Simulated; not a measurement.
A first try at an equation of state with a fit of V3Fe, space group Fm-3m, using the program, Python API.

Run as a notebook:

**Cell 1**
```python
import dft as az
from ase.eos import EquationOfState
from ase.units import GPa
import numpy as np
```

**Cell 2**
```python
VECTORS = np.array([
    [0.0, 2.899055, 2.899055],
    [2.899055, 0.0, 2.899055],
    [2.899055, 2.899055, 0.0],
])
SITES = [
    ("V", (0.25, 0.25, 0.25), 2.0),
    ("V", (0.75, 0.75, 0.75), 2.0),
    ("V", (0.5, 0.5, 0.5), 2.0),
    ("Fe", (0.0, 0.0, 0.0), 4.5),
]
```

**Cell 3**
```python
def crystal_on(cell):
    crystal = az.Crystal(lattice=az.Lattice.of(cell))
    for symbol, position, moment in SITES:
        crystal = crystal.atom(symbol, position, moment=moment or None)
    return crystal
```

**Cell 4**
```python
volumes, energies = [], []
for scale in np.linspace(0.88, 1.12, 7):
    cell = VECTORS * scale ** (1 / 3)
    job = (
        crystal_on(cell).calculation()
        .functional(az.Functional.LDA)
        .basis(-420)
        .occupations(az.OccupationsMethod.FERMI_DIRAC, width=0.1)
        .spin("collinear")
        .scf(tolerance=1e-09)
        .kpoints(7, 7, 7)
    )
    data = job.run(threads=1, backend="cpu").report
    volumes.append(abs(np.linalg.det(cell)) / len(SITES))
    energies.append(data["free_energy_ev"] / len(SITES))
    print(f"V = {volumes[-1]:8.4f} A^3/atom  F = {energies[-1]:.5f} eV/atom")

eos = EquationOfState(volumes, energies, eos="murnaghan")
v0, e0, bulk = eos.fit()
print(f"V0 = {v0:.4f} A^3/atom, E0 = {e0:.5f} eV/atom, B = {bulk / GPa:.1f} GPa")
```
Output:
```text
Traceback (most recent call last):
  File "<cell 4>", line 13, in <module>
    data = job.run(threads=1, backend="cpu").report
           ~~~~~~~^^^^^^^^^^^^^^^^^^^^^^^^^^
  ...
dft.RefusalError: invalid value for `basis.ecutwfc`: must be finite and > 0; got -420 eV
```

Why does it end like this?

The fault: the cutoff is negative. Mended:

```diff
--- before
+++ after
@@
         .functional(az.Functional.LDA)
-        .basis(-420)
+        .basis(420)
         .occupations(az.OccupationsMethod.FERMI_DIRAC, width=0.1)
```

Notebook, run cell by cell (the value of a cell's last expression is shown):

(earlier cells as before)

In [4]:
```python
volumes, energies = [], []
for scale in np.linspace(0.88, 1.12, 7):
    cell = VECTORS * scale ** (1 / 3)
    job = (
        crystal_on(cell).calculation()
        .functional(az.Functional.LDA)
        .basis(420)
        .occupations(az.OccupationsMethod.FERMI_DIRAC, width=0.1)
        .spin("collinear")
        .scf(tolerance=1e-09)
        .kpoints(7, 7, 7)
    )
    data = job.run(threads=1, backend="cpu").report
    volumes.append(abs(np.linalg.det(cell)) / len(SITES))
    energies.append(data["free_energy_ev"] / len(SITES))
    print(f"V = {volumes[-1]:8.4f} A^3/atom  F = {energies[-1]:.5f} eV/atom")

eos = EquationOfState(volumes, energies, eos="murnaghan")
v0, e0, bulk = eos.fit()
print(f"V0 = {v0:.4f} A^3/atom, E0 = {e0:.5f} eV/atom, B = {bulk / GPa:.1f} GPa")
```
```text
DeckWarning: where an SCF of this run starts from atoms to list the orders of its open shells, Fe (site 3, from 0) starts with 4.00 μB on its 3d shell, in the place of the 4.50 μB that the deck gives [...]
RunWarning: the starting moments were not kept: the SCF closed with an absolute magnetisation of 4.5e-6 μB, where they sum to 10.5 μB in size (4 sites). That is at most 0.1 of that sum. Measured as [...]
V =  10.7207 A^3/atom  F = -3250.50004 eV/atom
V =  11.2080 A^3/atom  F = -3250.54552 eV/atom
V =  11.6953 A^3/atom  F = -3250.55373 eV/atom
V =  12.1826 A^3/atom  F = -3250.53187 eV/atom
V =  12.6699 A^3/atom  F = -3250.48587 eV/atom
V =  13.1572 A^3/atom  F = -3250.42037 eV/atom
V =  13.6445 A^3/atom  F = -3250.33925 eV/atom
V0 = 11.5676 A^3/atom, E0 = -3250.55474 eV/atom, B = 246.4 GPa
```

Notes:
- Total energies depend on the potentials; only differences at equal settings carry meaning.
- The SCF didn't keep the moments it started from (some shrank, vanished or turned); what is printed is the state reached.
- For a metal this k-point mesh is coarse: on a finer one energies can move by several to tens of meV an atom and pressures by half a GPa or more, differences at one mesh by less.
- This cell is a computed structure, which may not be the phase found in nature.
- Warnings are shown shortened and without file and line.
- Hardware and time: 75 s on 1 thread of Arm Neoverse V1 (shared host), peak memory 0.52 GiB.
